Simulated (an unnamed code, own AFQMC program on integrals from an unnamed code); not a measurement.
**BGeF (singlet): quantum Monte Carlo beside coupled cluster at distance B2–Ge3 = 6.700 Å, cc-pVDZ**

How near does AFQMC come to the top of the ladder for BGeF (singlet)?

Method: cc-pVDZ, frozen cores; program: unnamed code, Gaussian basis, and an in-house AFQMC program on its integrals; all values are calculated.

The runs, in order: PBE (unrestricted); r2SCAN (unrestricted); PBE0 (unrestricted); B3LYP (unrestricted); wB97M-V (unrestricted); B2PLYP (unrestricted); CCSD(T) on RHF; CCSDT(Q) on RHF; Phaseless AFQMC, CISD trial on RHF; Phaseless AFQMC, single-determinant trial on RHF; UHF; CCSD(T) on UHF; CCSDT(Q) on UHF; Phaseless AFQMC, CISD trial on UHF; Phaseless AFQMC, single-determinant trial on UHF.

## (1) The system

The geometry derives from a PBE0/def2-TZVP stationary point (not a proven minimum). One bond is set to the value named and the two fragments are kept rigid. No spin-orbit coupling is included. The filled d shell of Ge may be among the frozen orbitals whatever the setting's name suggests; the logs give the count.

3 atoms, charge 0, spin multiplicity 1.

Atoms are counted from 1 here; the program's logs count them from 0.

Bond lengths: F1–B2 1.281 Å.

## (2) PBE (unrestricted)

in.yaml

```yaml
crystal:
  periodic: [false, false, false]
  atoms:
    - {symbol: F, position_ang: [0.000000, 0.000000, -3.087400]}
    - {symbol: B, position_ang: [0.000000, 0.000000, -1.806300]}
    - {symbol: Ge, position_ang: [0.000000, 0.000000, 4.893700]}
basis:
  gaussian: {orbitals: cc-pVDZ}
magnetization: {spin_polarized: true, initial_magnetization: 0}
hamiltonian: {xc: {name: PBE}}
output: {orbitals: {seedname: orbitals}}
```

The run is started by

```bash
$ dft run in.yaml --threads 1 --pin off --events-out ev --progress --plain --max-ram 1843MiB
```

Output:

```text
Functional definition: PBE
  name "PBE"
  cite "Perdew, Burke & Ernzerhof, Phys. Rev. Lett. 77, 3865 (1996) doi:10.1103/PhysRevLett.77.3865"
  parent pbe
  parameter kappa = 0.804
  parameter beta = 0.06672455060314922
  exchange = pbe_x(kappa = kappa, mu = beta*pi^2/3)
  correlation = pbe_c(beta = beta)
665 factors; their error is unknown
mean field evaluation 1: about -59893.0478 eV, gradient 1.4e1 eV
mean field evaluation 2: about -59891.7753 eV, gradient 2.5e1 eV
mean field evaluation 4: about -59893.6168 eV, gradient 2.4e0 eV
mean field evaluation 8: about -59893.6226 eV, gradient 2.2e0 eV
mean field evaluation 16: about -59894.5909 eV, gradient 8.1e-1 eV
mean field evaluation 32: about -59894.4600 eV, gradient 3.4e0 eV
mean field evaluation 64: about -59894.5982 eV, gradient 5.1e-5 eV
mean field evaluation 96: about -59894.5984 eV, gradient 1.5e-3 eV
mean field evaluation 128: about -59894.5886 eV, gradient 2.2e-5 eV
mean field evaluation 160: about -59894.5888 eV, gradient 5.0e-2 eV
mean field -59894.59824075 eV, -2201.0858873307 hartree, gradient 3.9e-6 eV, S^2 1.005151; 14 other end points of the search recorded, 0 dependent functions left out
reference -59894.59827753 eV, -2201.0858886825 hartree; 23, 23 occupied and 32, 32 virtual orbitals, 665 factors
Total energy: -59894.59827753 eV, -2201.0858886825 hartree
```

It took 14 s on 1 thread of Arm Neoverse V1, shared host.

From the report: ⟨S²⟩ of the determinant 1.005 (pure singlet: 0.00). The determinant is far from a pure spin state, so its energy mixes those of several spin states (harmless only where they are near-degenerate, as at dissociation).

## (3) r2SCAN (unrestricted)

Edit in.yaml of step 2 so:

```diff
@@ -9,3 +9,2 @@
 magnetization: {spin_polarized: true, initial_magnetization: 0}
-hamiltonian: {xc: {name: PBE}}
-output: {orbitals: {seedname: orbitals}}
+hamiltonian: {xc: {name: r2SCAN}}
```

Same command.

Output (excerpt; [...] marks lines left out):

```text
Functional definition: r2SCAN
  name "r2SCAN"
  cite "Furness, Kaplan, Ning, Perdew & Sun, J. Phys. Chem. Lett. 11, 8208 (2020) doi:10.1021/acs.jpclett.0c02405"
  cite "Furness, Kaplan, Ning, Perdew & Sun, J. Phys. Chem. Lett. 11, 9248 (2020) doi:10.1021/acs.jpclett.0c03077"
  parent r2scan
[...]
665 factors; their error is unknown
[...]
mean field -59904.87151216 eV, -2201.4634230917 hartree, gradient 2.1e-6 eV, S^2 1.011934; 11 other end points of the search recorded, 0 dependent functions left out
reference -59904.87152475 eV, -2201.4634235543 hartree; 23, 23 occupied and 32, 32 virtual orbitals, 665 factors
Total energy: -59904.87152475 eV, -2201.4634235543 hartree
```

It took 45 s on 1 thread of Arm Neoverse V1, shared host.

From the report: ⟨S²⟩ of the determinant 1.012 (pure singlet: 0.00). The determinant is far from a pure spin state, so its energy mixes those of several spin states (harmless only where they are near-degenerate, as at dissociation).

## (4) PBE0 (unrestricted)

Edit in.yaml of step 3 so:

```diff
@@ -9,2 +9,3 @@
 magnetization: {spin_polarized: true, initial_magnetization: 0}
-hamiltonian: {xc: {name: r2SCAN}}
+hamiltonian: {xc: {name: PBE0}}
+output: {orbitals: {seedname: orbitals}}
```

Launched as before.

Output (excerpt; [...] marks lines left out):

```text
Functional definition: PBE0
  name "PBE0"
  cite "Adamo & Barone, J. Chem. Phys. 110, 6158 (1999) doi:10.1063/1.478522"
  cite "Perdew, Burke & Ernzerhof, Phys. Rev. Lett. 77, 3865 (1996) doi:10.1103/PhysRevLett.77.3865"
  parent pbe
[...]
591 factors; integrals over basis functions are off by at most 5.0e-4 eV
[...]
mean field -59896.18327661 eV, -2201.1441363243 hartree, gradient 7.0e-6 eV, S^2 1.007986; 8 other end points of the search recorded, 0 dependent functions left out
reference -59896.18330422 eV, -2201.1441373388 hartree; 23, 23 occupied and 32, 32 virtual orbitals, 591 factors
Total energy: -59896.18330422 eV, -2201.1441373388 hartree
```

Wall time 13 s (1 thread of Arm Neoverse V1, shared host).

From the report: ⟨S²⟩ of the determinant 1.008 (pure singlet: 0.00). The determinant is far from a pure spin state, so its energy mixes those of several spin states (harmless only where they are near-degenerate, as at dissociation).

## (5) B3LYP (unrestricted)

Edit in.yaml of step 4 so:

```diff
@@ -9,3 +9,2 @@
 magnetization: {spin_polarized: true, initial_magnetization: 0}
-hamiltonian: {xc: {name: PBE0}}
-output: {orbitals: {seedname: orbitals}}
+hamiltonian: {xc: {name: B3LYP}}
```

The command is unchanged.

Output (excerpt; [...] marks lines left out):

```text
Functional definition: B3LYP
  name "B3LYP"
  cite "Stephens, Devlin, Chabalowski & Frisch, J. Phys. Chem. 98, 11623 (1994) doi:10.1021/j100096a001"
  cite "Becke, Phys. Rev. A 38, 3098 (1988) doi:10.1103/PhysRevA.38.3098"
  cite "Lee, Yang & Parr, Phys. Rev. B 37, 785 (1988) doi:10.1103/PhysRevB.37.785"
  cite "Vosko, Wilk & Nusair, Can. J. Phys. 58, 1200 (1980) doi:10.1139/p80-159"
[...]
591 factors; integrals over basis functions are off by at most 5.0e-4 eV
[...]
mean field -59908.45252778 eV, -2201.5950229882 hartree, gradient 2.7e-6 eV, S^2 1.005318; 9 other end points of the search recorded, 0 dependent functions left out
reference -59908.45277737 eV, -2201.5950321606 hartree; 23, 23 occupied and 32, 32 virtual orbitals, 591 factors
Total energy: -59908.45277737 eV, -2201.5950321606 hartree
```

Wall time 16 s (1 thread of Arm Neoverse V1, shared host).

From the report: ⟨S²⟩ of the determinant 1.005 (pure singlet: 0.00). The determinant is far from a pure spin state, so its energy mixes those of several spin states (harmless only where they are near-degenerate, as at dissociation).

## (6) wB97M-V (unrestricted)

Edit in.yaml of step 5 so:

```diff
@@ -9,2 +9,3 @@
 magnetization: {spin_polarized: true, initial_magnetization: 0}
-hamiltonian: {xc: {name: B3LYP}}
+hamiltonian: {xc: {name: wB97M-V}}
+output: {orbitals: {seedname: orbitals}}
```

Launched as before.

Output (excerpt; [...] marks lines left out):

```text
Functional definition: wB97M-V
  name "wB97M-V"
  cite "Mardirossian & Head-Gordon, J. Chem. Phys. 144, 214110 (2016) doi:10.1063/1.4952647"
  cite "Becke, J. Chem. Phys. 107, 8554 (1997) doi:10.1063/1.475007"
  cite "Vydrov & Van Voorhis, J. Chem. Phys. 133, 244103 (2010) doi:10.1063/1.3521275"
  # Of w^i u^j: cxij and so on, Table III.
[...]
  gx(w, u) = 1 - cx + cx01*u + cx10*w
  gss(w, u) = css00 + css04*u^4 + css10*w + css20*w^2 + css43*w^4*u^3
  gos(w, u) = cos00 + cos10*w + (cos20 + cos21*u)*w^2 + (cos60 + cos61*u)*w^6
[...]
      + integral(e_c_pw_mod_opposite_spin*gos(b97_w_opposite, b97_u_opposite)) + vv10(b, c)
591 factors; integrals over basis functions are off by at most 5.0e-4 eV
150 factors; integrals over basis functions are off by at most 1.3e-5 eV
[...]
mean field -59903.29620405 eV, -2201.4055315862 hartree, gradient 3.1e-6 eV, S^2 1.005176; 5 other end points of the search recorded, 0 dependent functions left out
reference -59903.29624458 eV, -2201.4055330759 hartree; 23, 23 occupied and 32, 32 virtual orbitals, 591 factors
Total energy: -59903.29624458 eV, -2201.4055330759 hartree
```

Run time: 48 s. Hardware: 1 thread of Arm Neoverse V1, shared host.

From the report: ⟨S²⟩ of the determinant 1.005 (pure singlet: 0.00). The determinant is far from a pure spin state, so its energy mixes those of several spin states (harmless only where they are near-degenerate, as at dissociation).

## (7) B2PLYP (unrestricted)

Edit in.yaml of step 6 so:

```diff
@@ -9,3 +9,3 @@
 magnetization: {spin_polarized: true, initial_magnetization: 0}
-hamiltonian: {xc: {name: wB97M-V}}
-output: {orbitals: {seedname: orbitals}}
+hamiltonian: {xc: {name: B2PLYP}}
+correlation: {electrons: outside_noble_gas}
```

The command is unchanged.

Output (excerpt; [...] marks lines left out):

```text
Functional definition: B2PLYP
  name "B2PLYP"
  cite "Grimme, J. Chem. Phys. 124, 034108 (2006) doi:10.1063/1.2148954"
  cite "Becke, Phys. Rev. A 38, 3098 (1988) doi:10.1103/PhysRevA.38.3098"
  cite "Lee, Yang & Parr, Phys. Rev. B 37, 785 (1988) doi:10.1103/PhysRevB.37.785"
[...]
591 factors; integrals over basis functions are off by at most 5.0e-4 eV
[...]
mean field -59890.55415922 eV, -2200.9372700757 hartree, gradient 1.2e-6 eV, S^2 1.010689; 11 other end points of the search recorded, 0 dependent functions left out
16 core orbitals not correlated, not the lowest: weight in the atoms' cores, before any rotation towards them, 1.000 or more for the frozen orbitals, at most 0.000 for the correlated occupied ones
reference -59890.55431791 eV, -2200.9372759075 hartree; 7, 7 occupied and 32, 32 virtual orbitals, 591 factors
second order -9.62497224 eV of doubles, -0.00000000 eV of singles
Total energy: -59893.15306042 eV, -2201.0327779332 hartree
```

Run time: 17 s. Hardware: 1 thread of Arm Neoverse V1, shared host.

From the report: ⟨S²⟩ of the determinant 1.011 (pure singlet: 0.00). The determinant is far from a pure spin state, so its energy mixes those of several spin states (harmless only where they are near-degenerate, as at dissociation).

## (8) CCSD(T) on RHF

Edit in.yaml of step 7 so:

```diff
@@ -8,4 +8,3 @@
   gaussian: {orbitals: cc-pVDZ}
-magnetization: {spin_polarized: true, initial_magnetization: 0}
-hamiltonian: {xc: {name: B2PLYP}}
-correlation: {electrons: outside_noble_gas}
+magnetization: {spin_polarized: false}
+correlation: {method: ccsd_t, electrons: outside_noble_gas, hamiltonian_folder: ham}
```

Launched as before.

Output (excerpt; [...] marks lines left out):

```text
Functional definition: HF
  name "HF"
  cite "Fock, Z. Phys. 61, 126 (1930) doi:10.1007/BF01340294"
  parent pbe
[...]
591 factors; integrals over basis functions are off by at most 5.0e-4 eV
[...]
mean field -59847.02229049 eV, -2199.3375034068 hartree, gradient 2.3e-6 eV, S^2 0.000000; 10 other end points of the search recorded, 0 dependent functions left out; unrestricted orbitals would lower it
determinant -59847.02229049 eV, -2199.3375034068 hartree, with singles and doubles -59856.35104620 eV, -2199.6803288559 hartree
determinant -59847.00029107 eV, -2199.3366949431 hartree, with singles and doubles -59856.33745942 eV, -2199.6798295511 hartree
determinant -59847.02229049 eV, -2199.3375034068 hartree, with singles and doubles -59856.37372795 eV, -2199.6811623948 hartree
determinant -59847.00029107 eV, -2199.3366949431 hartree, with singles and doubles -59856.36077015 eV, -2199.6806862043 hartree
[...]
unrestricted determinant -59848.32102979 eV, -2199.3852311956 hartree, S^2 1.0240
16 core orbitals not correlated, not the lowest: weight in the atoms' cores, before any rotation towards them, 1.000 or more for the frozen orbitals, at most 0.000 for the correlated occupied ones
reference -59847.02229049 eV, -2199.3375034068 hartree; 7, 7 occupied and 32, 32 virtual orbitals, 591 factors
second order -8.16124137 eV of doubles, -0.00000000 eV of singles
cycle   1  -9.35143325 eV  change    4.2e-6 eV  update   3.3e-6
perturbative correction -0.23189291 eV, -0.0085219073 hartree
Total energy: -59856.60561665 eV, -2199.6896841475 hartree
```

Wall time 3.2 s (1 thread of Arm Neoverse V1, shared host).

From the report: correlation -9.5833 eV; T1 0.016; largest double amplitude 0.35.

This run also writes the integrals to the folder ham.

## (9) CCSDT(Q) on RHF

Edit in.yaml of step 8 so:

```diff
@@ -9,2 +9,2 @@
 magnetization: {spin_polarized: false}
-correlation: {method: ccsd_t, electrons: outside_noble_gas, hamiltonian_folder: ham}
+correlation: {method: ccsdt_q, electrons: outside_noble_gas}
```

Same command.

Output (excerpt; [...] marks lines left out):

```text
Functional definition: HF
  name "HF"
  cite "Fock, Z. Phys. 61, 126 (1930) doi:10.1007/BF01340294"
  parent pbe
[...]
955 factors; integrals over basis functions are off by at most 2.5e-7 eV
[...]
mean field -59847.02232370 eV, -2199.3375046274 hartree, gradient 2.4e-6 eV, S^2 0.000000; 10 other end points of the search recorded, 0 dependent functions left out; unrestricted orbitals would lower it
determinant -59847.02232370 eV, -2199.3375046274 hartree, with singles and doubles -59856.35108925 eV, -2199.6803304381 hartree
determinant -59847.00032766 eV, -2199.3366962877 hartree, with singles and doubles -59856.33750784 eV, -2199.6798313302 hartree
determinant -59847.02232370 eV, -2199.3375046274 hartree, with singles and doubles -59856.37377143 eV, -2199.6811639926 hartree
determinant -59847.00032766 eV, -2199.3366962877 hartree, with singles and doubles -59856.36081637 eV, -2199.6806879029 hartree
[...]
unrestricted determinant -59848.32106340 eV, -2199.3852324310 hartree, S^2 1.0240
16 core orbitals not correlated, not the lowest: weight in the atoms' cores, before any rotation towards them, 1.000 or more for the frozen orbitals, at most 0.000 for the correlated occupied ones
reference -59847.02232370 eV, -2199.3375046274 hartree; 7, 7 occupied and 32, 32 virtual orbitals, 955 factors
second order -8.16126380 eV of doubles, -0.00000000 eV of singles
cycle   1  -8.62606952 eV  change   -4.6e-1 eV  update   1.2e-1
[...]
cycle  29  -9.60838992 eV  change    1.1e-6 eV  update   6.6e-7
perturbative correction -0.04825283 eV, -0.0017732589 hartree
WARN: these amplitudes may be one of several solutions (largest doubles amplitude 0.54, level shift 0.00 eV)
Total energy: -59856.67896646 eV, -2199.6923797030 hartree
```

Wall time 18 s (1 thread of Arm Neoverse V1, shared host); peak memory 0.26 GiB.

From the report: correlation -9.6566 eV; T1 0.015; largest double amplitude 0.54. The report flags that the cluster equations may have other roots.

## (10) Phaseless AFQMC, CISD trial on RHF

It reads the integrals that the CCSD(T) run on this determinant wrote.

The run is started by

```bash
$ afqmc ham --method phaseless --trial cisd --walkers 60 --populations 1 --least-time 40 --time-step 0.005 --steps-per-block 50 --equilibration-blocks 40 --max-blocks 300 --target-error 0.0009 --factor-cut 1e-05 --seed 1368 --release-times 0.24,0.51,0.99,1.62,2.4 --release-step 0.03 --release-every 4 --taylor-order 6
```

Output:

```text
orbitals 39  electrons 7 7  factors 251 of 591
reference energy -2199.33750341 Eh
CCSD correlation -0.34365971 Eh in 16 cycles, weight of the determinant in the CISD state 0.7031
energy of the start -2199.681163 Eh
 block  time / (1/Eh)  mean weight  energy / Eh
     1     0.250  0.9994  -2199.676129
     2     0.500  0.9998  -2199.677922
     3     0.750  1.0043  -2199.675542
     4     1.000  0.9984  -2199.681336
     5     1.250  1.0007  -2199.679914
     6     1.500  0.9960  -2199.700604
     7     1.750  1.0011  -2199.682305
     8     2.000  1.0002  -2199.685663
     9     2.250  1.0015  -2199.680973
    10     2.500  0.9969  -2199.686844
    17     4.250  1.0007  -2199.680184
    25     6.250  1.0010  -2199.682642
    33     8.250  0.9992  -2199.679925
    41    10.250  1.0010  -2199.687460
    49    12.250  0.9991  -2199.680972
    57    14.250  1.0013  -2199.671401
    65    16.250  0.9990  -2199.703317
    73    18.250  1.0020  -2199.703959
    81    20.250  0.9999  -2199.686859
    89    22.250  1.0007  -2199.678026
    97    24.250  0.9991  -2199.685703
   105    26.250  1.0032  -2199.667507
   113    28.250  0.9986  -2199.721291
   121    30.250  0.9993  -2199.697777
   129    32.250  0.9982  -2199.679529
   137    34.250  1.0011  -2199.684386
   145    36.250  0.9976  -2199.672330
   153    38.250  0.9981  -2199.690953
   161    40.250  1.0009  -2199.687730
   169    42.250  1.0017  -2199.677677
   177    44.250  0.9990  -2199.699502
   185    46.250  0.9991  -2199.703823
   193    48.250  0.9985  -2199.696657
   201    50.250  1.0000  -2199.725836
   209    52.250  1.0005  -2199.683954
   217    54.250  0.9977  -2199.711916
   225    56.250  1.0005  -2199.682129
   233    58.250  1.0026  -2199.675373
   241    60.250  0.9938  -2199.712608
   249    62.250  1.0026  -2199.676468
   257    64.250  1.0042  -2199.734892
   265    66.250  1.0003  -2199.670964
   273    68.250  1.0009  -2199.703200
   281    70.250  0.9999  -2199.693235
   289    72.250  1.0009  -2199.690713
   297    74.250  0.9955  -2199.673624
   305    76.250  0.9994  -2199.688756
   313    78.250  1.0024  -2199.686955
   321    80.250  1.0022  -2199.696715
   329    82.250  0.9993  -2199.679911
   337    84.250  1.0011  -2199.706564
blocks merged  error / Eh  count
     1  0.001165  300
     2  0.001325  150
     4  0.001367  75
     8  0.001242  37
    16  0.001062  18
    32  0.000927  9
released: time / (1/Eh)  energy / Eh  error  mean overlap
  0.24  -2199.690595  0.001850  1.0019
  0.51  -2199.691778  0.002381  0.9945
  0.99  -2199.690860  0.002403  0.9961
  1.62  -2199.688372  0.003051  1.0232
  2.40  -2199.700947  0.006984  0.9852
energy -2199.693682 +/- 0.001242 Eh
```

Hardware: 1 thread of Arm Neoverse V1, shared host.

Energy -59856.7144 ± 0.0338 eV. Caveats: constraint bias not in the error.

## (11) Phaseless AFQMC, single-determinant trial on RHF

It reads the integrals that the CCSD(T) run on this determinant wrote.

The run is started by

```bash
$ afqmc ham --method phaseless --trial hf --walkers 120 --populations 1 --least-time 40 --time-step 0.005 --steps-per-block 20 --equilibration-blocks 160 --max-blocks 600 --target-error 0.0027 --factor-cut 1e-05 --seed 5683 --taylor-order 6
```

Output:

```text
orbitals 39  electrons 7 7  factors 251 of 591
reference energy -2199.33750341 Eh
CCSD correlation -0.34365971 Eh in 16 cycles, weight of the determinant in the CISD state 0.7031
energy of the start -2199.337504 Eh
 block  time / (1/Eh)  mean weight  energy / Eh
     1     0.100  1.0021  -2199.448818
     2     0.200  1.0037  -2199.514319
     3     0.300  1.0017  -2199.538547
     4     0.400  1.0029  -2199.544426
     5     0.500  0.9997  -2199.586842
     6     0.600  1.0029  -2199.596805
     7     0.700  1.0012  -2199.599838
     8     0.800  1.0032  -2199.599782
     9     0.900  1.0009  -2199.591448
    10     1.000  1.0005  -2199.609397
    19     1.900  1.0008  -2199.647055
    37     3.700  1.0003  -2199.660151
    55     5.500  0.9987  -2199.687537
    73     7.300  1.0024  -2199.656107
    91     9.100  1.0008  -2199.728581
   109    10.900  1.0002  -2199.658163
   127    12.700  1.0011  -2199.672599
   145    14.500  0.9999  -2199.645216
   163    16.300  0.9989  -2199.668331
   181    18.100  0.9997  -2199.680911
   199    19.900  1.0005  -2199.652551
   217    21.700  0.9998  -2199.677348
   235    23.500  1.0013  -2199.697528
   253    25.300  0.9989  -2199.724288
   271    27.100  0.9964  -2199.657468
   289    28.900  1.0019  -2199.698239
   307    30.700  1.0005  -2199.714890
   325    32.500  1.0029  -2199.699749
   343    34.300  1.0040  -2199.714977
   361    36.100  0.9985  -2199.637192
   379    37.900  1.0012  -2199.671360
   397    39.700  1.0048  -2199.662613
   415    41.500  1.0018  -2199.706249
   433    43.300  0.9980  -2199.693508
   451    45.100  0.9997  -2199.660269
   469    46.900  1.0011  -2199.731086
   487    48.700  1.0004  -2199.758993
   505    50.500  0.9976  -2199.683999
   523    52.300  0.9975  -2199.701397
   541    54.100  1.0007  -2199.715803
   559    55.900  0.9990  -2199.694718
   577    57.700  0.9963  -2199.671956
   595    59.500  1.0022  -2199.683903
   613    61.300  1.0004  -2199.729491
   631    63.100  0.9987  -2199.800764
   649    64.900  1.0003  -2199.668527
   667    66.700  0.9977  -2199.666109
   685    68.500  0.9978  -2199.662343
   703    70.300  0.9990  -2199.676868
blocks merged  error / Eh  count
     1  0.001242  560
     2  0.001602  280
     4  0.001960  140
     8  0.002200  70
    16  0.002680  35
    32  0.002257  17
    64  0.002356  8
energy -2199.689972 +/- 0.002680 Eh
```

Energy -59856.6135 ± 0.0729 eV. Caveats: constraint bias not in the error.

## (12) UHF

Edit in.yaml of step 9 so:

```diff
@@ -8,3 +8,4 @@
   gaussian: {orbitals: cc-pVDZ}
-magnetization: {spin_polarized: false}
-correlation: {method: ccsdt_q, electrons: outside_noble_gas}
+magnetization: {spin_polarized: true, initial_magnetization: 0}
+hamiltonian: {xc: hf}
+output: {orbitals: {seedname: orbitals}}
```

The run is started by

```bash
$ dft run in.yaml --threads 1 --pin off --events-out ev --progress --plain --max-ram 1843MiB
```

Output (excerpt; [...] marks lines left out):

```text
Functional definition: HF
  name "HF"
  cite "Fock, Z. Phys. 61, 126 (1930) doi:10.1007/BF01340294"
  parent pbe
[...]
591 factors; integrals over basis functions are off by at most 5.0e-4 eV
[...]
mean field -59848.32102979 eV, -2199.3852311956 hartree, gradient 6.1e-6 eV, S^2 1.024011; 9 other end points of the search recorded, 0 dependent functions left out
reference -59848.32102979 eV, -2199.3852311956 hartree; 23, 23 occupied and 32, 32 virtual orbitals, 591 factors
Total energy: -59848.32102979 eV, -2199.3852311956 hartree
```

Run time: 4.2 s. Hardware: 1 thread of Arm Neoverse V1, shared host.

From the report: ⟨S²⟩ of the determinant 1.024 (pure singlet: 0.00). The determinant is far from a pure spin state, so its energy mixes those of several spin states (harmless only where they are near-degenerate, as at dissociation).

[end of part 1 of 2]
